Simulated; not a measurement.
# C₃H₈Ge: one molecule under many settings

Aim: run C₃H₈Ge under a spread of inputs, and see what each costs and gives.

The runs use an electronic-structure code, Gaussian basis; the settings change from run to run.

### Step 1. The molecule

The structure was relaxed beforehand with PBE0-D4 in a triple-zeta def2 set.

SMILES `C=C[CH2][GeH3]`, 12 atoms, charge 0, spin multiplicity 1.

Atoms are counted from 1 here; the program's logs count them from 0.

Bond lengths: C1–C2 1.328 Å, C1–H5 1.086 Å, C1–H6 1.083 Å, C2–C3 1.485 Å, C2–H7 1.089 Å, C3–Ge4 1.972 Å, C3–H8 1.093 Å, C3–H9 1.094 Å, Ge4–H10 1.539 Å, Ge4–H11 1.537 Å, Ge4–H12 1.540 Å. Angles: C2–C1–H5 121.5°, C2–C1–H6 121.4°, H5–C1–H6 117.1°, C1–C2–C3 125.4°, C1–C2–H7 118.6°, C3–C2–H7 115.9°, C2–C3–Ge4 111.2°, C2–C3–H8 111.4°, C2–C3–H9 111.3°, Ge4–C3–H8 107.8°, Ge4–C3–H9 106.9°, H8–C3–H9 108.0°, C3–Ge4–H10 109.6°, C3–Ge4–H11 109.5°, C3–Ge4–H12 110.3°, H10–Ge4–H11 109.1°, H10–Ge4–H12 108.9°, H11–Ge4–H12 109.4°.

### Step 2. B2GP-PLYP/pcseg-2

in.yaml reads:

```yaml
crystal:
  periodic: [false, false, false]
  atoms:
    - {symbol: C, position_ang: [-1.209115, 1.668451, 0.024365]}
    - {symbol: C, position_ang: [-0.122453, 1.025183, 0.434322]}
    - {symbol: C, position_ang: [-0.043098, -0.427954, 0.728822]}
    - {symbol: Ge, position_ang: [0.939268, -1.388112, -0.686004]}
    - {symbol: H, position_ang: [-2.158037, 1.155880, -0.101659]}
    - {symbol: H, position_ang: [-1.188172, 2.728501, -0.197747]}
    - {symbol: H, position_ang: [0.805528, 1.584430, 0.542461]}
    - {symbol: H, position_ang: [-1.037443, -0.873777, 0.807004]}
    - {symbol: H, position_ang: [0.486652, -0.614739, 1.667216]}
    - {symbol: H, position_ang: [2.319386, -0.737971, -0.890105]}
    - {symbol: H, position_ang: [0.148446, -1.310586, -2.002098]}
    - {symbol: H, position_ang: [1.135940, -2.864308, -0.292675]}
basis:
  gaussian: {orbitals: pcseg-2}
hamiltonian: {xc: {name: B2GP-PLYP}}
output: {forces: true}
```

On the command line:

```bash
$ dft run in.yaml --threads 4 --pin off --events-out ev --progress --plain --max-ram 10444MiB
```

Standard output, shortened:

```text
Functional definition: B2GP-PLYP
  name "B2GP-PLYP"
  cite "Karton, Tarnopolsky, Lamère, Schatz & Martin, J. Phys. Chem. A 112, 12868 (2008) doi:10.1021/jp801805p"
  cite "Becke, Phys. Rev. A 38, 3098 (1988) doi:10.1103/PhysRevA.38.3098"
  cite "Lee, Yang & Parr, Phys. Rev. B 37, 785 (1988) doi:10.1103/PhysRevB.37.785"
[...]
1440 factors; integrals over basis functions are off by at most 1.1e-3 eV
[...]
mean field -59734.54056003 eV, -2195.2038760554 hartree, gradient 8.5e-6 eV, S^2 0.000000; 0 other end points of the search recorded, 0 dependent functions left out
12 core orbitals not correlated: weight in the atoms' cores, before any rotation towards them, 1.000 or more for the frozen orbitals, at most 0.000 for the correlated occupied ones
reference -59734.54071546 eV, -2195.2038817671 hartree; 17, 17 occupied and 216, 216 virtual orbitals, 1440 factors
second order -22.09924824 eV of doubles, -0.00000000 eV of singles
[...]
Total energy: -59742.49644482 eV, -2195.4962494287 hartree
Atom 0 at    -1.209115     1.668451     0.024365 Å, force    -0.273697     0.162912    -0.096256 eV/Å
Atom 1 at    -0.122453     1.025183     0.434322 Å, force     0.257600     0.150844     0.052778 eV/Å
Atom 2 at    -0.043098    -0.427954     0.728822 Å, force    -0.010151    -0.241749     0.109826 eV/Å
Atom 3 at     0.939268    -1.388112    -0.686004 Å, force     0.065012    -0.075800    -0.083966 eV/Å
Atom 4 at    -2.158037     1.155880    -0.101659 Å, force     0.185406     0.094230     0.029754 eV/Å
Atom 5 at    -1.188172     2.728501    -0.197747 Å, force     0.001752    -0.201742     0.039187 eV/Å
Atom 6 at     0.805528     1.584430     0.542461 Å, force    -0.185244    -0.094944    -0.023375 eV/Å
Atom 7 at    -1.037443    -0.873777     0.807004 Å, force     0.156233     0.080361    -0.005593 eV/Å
Atom 8 at     0.486652    -0.614739     1.667216 Å, force    -0.104404     0.037687    -0.148313 eV/Å
Atom 9 at     2.319386    -0.737971    -0.890105 Å, force    -0.156189    -0.071122     0.024359 eV/Å
Atom 10 at     0.148446    -1.310586    -2.002098 Å, force     0.087384    -0.008885     0.147539 eV/Å
Atom 11 at     1.135940    -2.864308    -0.292675 Å, force    -0.023702     0.168210    -0.045940 eV/Å
Dipole moment:    -0.015157    -0.014955     0.099291 e Å
```

Run time: 9 s. Hardware: 4 threads of Intel Xeon Platinum 8488C, shared host; peak memory 0.82 GiB.

Largest force 0.333 eV/Å, dipole 0.49 D.

### Step 3. SVWN5/aug-pcseg-2

Options: a grid of angular degree 47.

in.yaml, as its differences from that of step 2:

```diff
@@ -16,4 +16,4 @@
 basis:
-  gaussian: {orbitals: pcseg-2}
-hamiltonian: {xc: {name: B2GP-PLYP}}
+  gaussian: {orbitals: aug-pcseg-2, final_grid: {core_spheres: 20, valence_spheres: 16, degree: 47}}
+hamiltonian: {xc: {name: SVWN5}}
 output: {forces: true}
```

The command is unchanged.

Standard output, shortened:

```text
Functional definition: SVWN5
  name "SVWN5"
  cite "Dirac, Proc. Camb. Phil. Soc. 26, 376 (1930) doi:10.1017/S0305004100016108"
  cite "Slater, Phys. Rev. 81, 385 (1951) doi:10.1103/PhysRev.81.385"
  cite "Vosko, Wilk & Nusair, Can. J. Phys. 58, 1200 (1980) doi:10.1139/p80-159"
[...]
1533 factors; their error is unknown
[...]
mean field -59645.01156771 eV, -2191.9137462723 hartree, gradient 3.4e-5 eV, S^2 0.000000; 0 other end points of the search recorded, 0 dependent functions left out
[...]
reference -59645.01164057 eV, -2191.9137489499 hartree; 29, 29 occupied and 352, 352 virtual orbitals, 1533 factors
Total energy: -59645.01164057 eV, -2191.9137489499 hartree
Atom 0 at    -1.209115     1.668451     0.024365 Å, force     0.180493    -0.111391     0.071629 eV/Å
Atom 1 at    -0.122453     1.025183     0.434322 Å, force    -0.143103    -0.566917     0.007340 eV/Å
Atom 2 at    -0.043098    -0.427954     0.728822 Å, force     0.164306     0.431732    -0.414927 eV/Å
Atom 3 at     0.939268    -1.388112    -0.686004 Å, force    -0.093920     0.109209     0.159232 eV/Å
Atom 4 at    -2.158037     1.155880    -0.101659 Å, force    -0.280229    -0.180717    -0.032123 eV/Å
Atom 5 at    -1.188172     2.728501    -0.197747 Å, force     0.014090     0.316407    -0.061142 eV/Å
Atom 6 at     0.805528     1.584430     0.542461 Å, force     0.292525     0.162599     0.031849 eV/Å
Atom 7 at    -1.037443    -0.873777     0.807004 Å, force    -0.279013    -0.122765    -0.010539 eV/Å
Atom 8 at     0.486652    -0.614739     1.667216 Å, force     0.169104    -0.076057     0.218556 eV/Å
Atom 9 at     2.319386    -0.737971    -0.890105 Å, force    -0.016907     0.008230     0.008479 eV/Å
Atom 10 at     0.148446    -1.310586    -2.002098 Å, force    -0.004007     0.016811     0.017707 eV/Å
Atom 11 at     1.135940    -2.864308    -0.292675 Å, force    -0.003338     0.012860     0.003939 eV/Å
Dipole moment:    -0.008701    -0.026704     0.099990 e Å
```

It took 4 s on 4 threads of Intel Xeon Platinum 8488C, shared host; peak memory 0.7 GiB.

Largest force 0.621 eV/Å, dipole 0.50 D.

### Step 4. wB97/STO-3G

in.yaml, as its differences from that of step 3:

```diff
@@ -16,4 +16,4 @@
 basis:
-  gaussian: {orbitals: aug-pcseg-2, final_grid: {core_spheres: 20, valence_spheres: 16, degree: 47}}
-hamiltonian: {xc: {name: SVWN5}}
+  gaussian: {orbitals: STO-3G}
+hamiltonian: {xc: {name: wB97}}
 output: {forces: true}
```

The command is unchanged.

Standard output, shortened:

```text
Functional definition: wB97
  name "wB97"
  cite "Chai & Head-Gordon, J. Chem. Phys. 128, 084106 (2008) doi:10.1063/1.2834918"
  cite "Becke, J. Chem. Phys. 107, 8554 (1997) doi:10.1063/1.475007"
[...]
  # The coefficients of nought are those of the uniform gas.
[...]
      + integral(e_c_pw_opposite_spin*poly(b97_u_opposite, 1, cos1, cos2, cos3, cos4))
499 factors; integrals over basis functions are off by at most 5.0e-5 eV
227 factors; integrals over basis functions are off by at most 1.9e-6 eV
[...]
mean field -59072.28232126 eV, -2170.8663346754 hartree, gradient 1.0e-5 eV, S^2 0.000000; 0 other end points of the search recorded, 0 dependent functions left out
[...]
reference -59072.28231426 eV, -2170.8663344180 hartree; 29, 29 occupied and 12, 12 virtual orbitals, 499 factors
Total energy: -59072.28231426 eV, -2170.8663344180 hartree
[...]
Atom 2 at    -0.043098    -0.427954     0.728822 Å, force     1.124663    -2.250830    -1.259929 eV/Å
Atom 3 at     0.939268    -1.388112    -0.686004 Å, force     0.555351    -0.498207    -0.772124 eV/Å
Atom 4 at    -2.158037     1.155880    -0.101659 Å, force    -0.316450    -0.110241    -0.058514 eV/Å
Atom 5 at    -1.188172     2.728501    -0.197747 Å, force    -0.055788     0.404938    -0.099803 eV/Å
Atom 6 at     0.805528     1.584430     0.542461 Å, force     0.371586     0.171009     0.056517 eV/Å
Atom 7 at    -1.037443    -0.873777     0.807004 Å, force    -0.232636     0.073125     0.128476 eV/Å
Atom 8 at     0.486652    -0.614739     1.667216 Å, force    -0.022231     0.109545     0.280252 eV/Å
Atom 9 at     2.319386    -0.737971    -0.890105 Å, force    -2.131402    -0.987544     0.332977 eV/Å
Atom 10 at     0.148446    -1.310586    -2.002098 Å, force     1.202688    -0.119535     2.020660 eV/Å
Atom 11 at     1.135940    -2.864308    -0.292675 Å, force    -0.330063     2.300892    -0.584245 eV/Å
Dipole moment:     0.048952    -0.081389     0.018022 e Å
```

Wall time 1.1 s (4 threads of Intel Xeon Platinum 8488C, shared host).

Largest force 2.814 eV/Å, dipole 0.46 D.

### Step 5. CAM-B3LYP/6-31G*

Set apart from the defaults: multiplicity 3.

in.yaml, as its differences from that of step 4:

```diff
@@ -16,4 +16,5 @@
 basis:
-  gaussian: {orbitals: STO-3G}
-hamiltonian: {xc: {name: wB97}}
+  gaussian: {orbitals: "6-31G*"}
+magnetization: {spin_polarized: true, initial_magnetization: 2}
+hamiltonian: {xc: {name: CAM-B3LYP}}
 output: {forces: true}
```

Same command.

Standard output, shortened:

```text
Functional definition: CAM-B3LYP
  name "CAM-B3LYP"
  cite "Yanai, Tew & Handy, Chem. Phys. Lett. 393, 51 (2004) doi:10.1016/j.cplett.2004.06.011"
  cite "Iikura, Tsuneda, Yanai & Hirao, J. Chem. Phys. 115, 3540 (2001) doi:10.1063/1.1383587"
  cite "Becke, Phys. Rev. A 38, 3098 (1988) doi:10.1103/PhysRevA.38.3098"
  cite "Lee, Yang & Parr, Phys. Rev. B 37, 785 (1988) doi:10.1103/PhysRevB.37.785"
  cite "Vosko, Wilk & Nusair, Can. J. Phys. 58, 1200 (1980) doi:10.1139/p80-159"
[...]
  # Exact exchange under (alpha + beta erf(omega r))/r, Becke's under what is left of 1/r.
[...]
998 factors; integrals over basis functions are off by at most 7.0e-4 eV
337 factors; integrals over basis functions are off by at most 5.9e-6 eV
[...]
mean field -59747.98693465 eV, -2195.6980212083 hartree, gradient 7.4e-5 eV, S^2 2.007440; 0 other end points of the search recorded, 0 dependent functions left out
[...]
Atom 2 at    -0.043098    -0.427954     0.728822 Å, force    -0.334667     0.974234     0.083524 eV/Å
Atom 3 at     0.939268    -1.388112    -0.686004 Å, force     0.087398    -0.138752    -0.200061 eV/Å
Atom 4 at    -2.158037     1.155880    -0.101659 Å, force    -0.043323     0.125688    -0.026614 eV/Å
Atom 5 at    -1.188172     2.728501    -0.197747 Å, force    -0.142707    -0.010475    -0.034887 eV/Å
Atom 6 at     0.805528     1.584430     0.542461 Å, force     0.004584    -0.111111     0.067331 eV/Å
Atom 7 at    -1.037443    -0.873777     0.807004 Å, force    -0.075617    -0.076255     0.010653 eV/Å
Atom 8 at     0.486652    -0.614739     1.667216 Å, force     0.152225    -0.146296     0.026411 eV/Å
Atom 9 at     2.319386    -0.737971    -0.890105 Å, force    -0.013761    -0.004541     0.022782 eV/Å
Atom 10 at     0.148446    -1.310586    -2.002098 Å, force     0.015841    -0.006351    -0.043250 eV/Å
Atom 11 at     1.135940    -2.864308    -0.292675 Å, force     0.034772    -0.119533    -0.030820 eV/Å
Dipole moment:    -0.048012     0.029515     0.112525 e Å
```

Run time: 2.1 s. Hardware: 4 threads of Intel Xeon Platinum 8488C, shared host; peak memory 0.35 GiB.

Largest force 10.641 eV/Å, dipole 0.60 D, ⟨S²⟩ 2.007.

### Step 6. BCCD(T)/def2-mTZVPP

This run has multiplicity 3, restricted open-shell orbitals.

in.yaml, as its differences from that of step 5:

```diff
@@ -16,5 +16,5 @@
 basis:
-  gaussian: {orbitals: "6-31G*"}
-magnetization: {spin_polarized: true, initial_magnetization: 2}
-hamiltonian: {xc: {name: CAM-B3LYP}}
-output: {forces: true}
+  gaussian: {orbitals: def2-mTZVPP}
+magnetization: {spin_polarized: false, initial_magnetization: 2}
+hamiltonian: {xc: {name: HF}}
+correlation: {method: bccd_t}
```

Same command.

Standard output, shortened:

```text
Functional definition: HF
  name "HF"
  cite "Fock, Z. Phys. 61, 126 (1930) doi:10.1007/BF01340294"
  parent pbe
[...]
1257 factors; integrals over basis functions are off by at most 1.2e-3 eV
[...]
mean field -59688.03182517 eV, -2193.4947115740 hartree, gradient 3.0e-6 eV, S^2 2.000000; 1 other end points of the search recorded, 0 dependent functions left out
12 core orbitals not correlated: weight in the atoms' cores, before any rotation towards them, 1.000 or more for the frozen orbitals, at most 0.000 for the correlated occupied ones
reference -59688.03182517 eV, -2193.4947115740 hartree; 18, 16 occupied and 103, 105 virtual orbitals, 1257 factors
second order -16.80545289 eV of doubles, -0.13785866 eV of singles
cycle   1  -17.71832887 eV  change   -7.7e-1 eV  update   9.7e-2
[...]
cycle  12  -18.33185991 eV  change    3.4e-6 eV  update   1.7e-5
perturbative correction -0.62169816 eV, -0.0228469859 hartree
Total energy: -59706.98538324 eV, -2194.1912419858 hartree
```

Wall time 42 s (4 threads of Intel Xeon Platinum 8488C, shared host); peak memory 2.7 GiB.

(Part 1 of 2 ends here.)
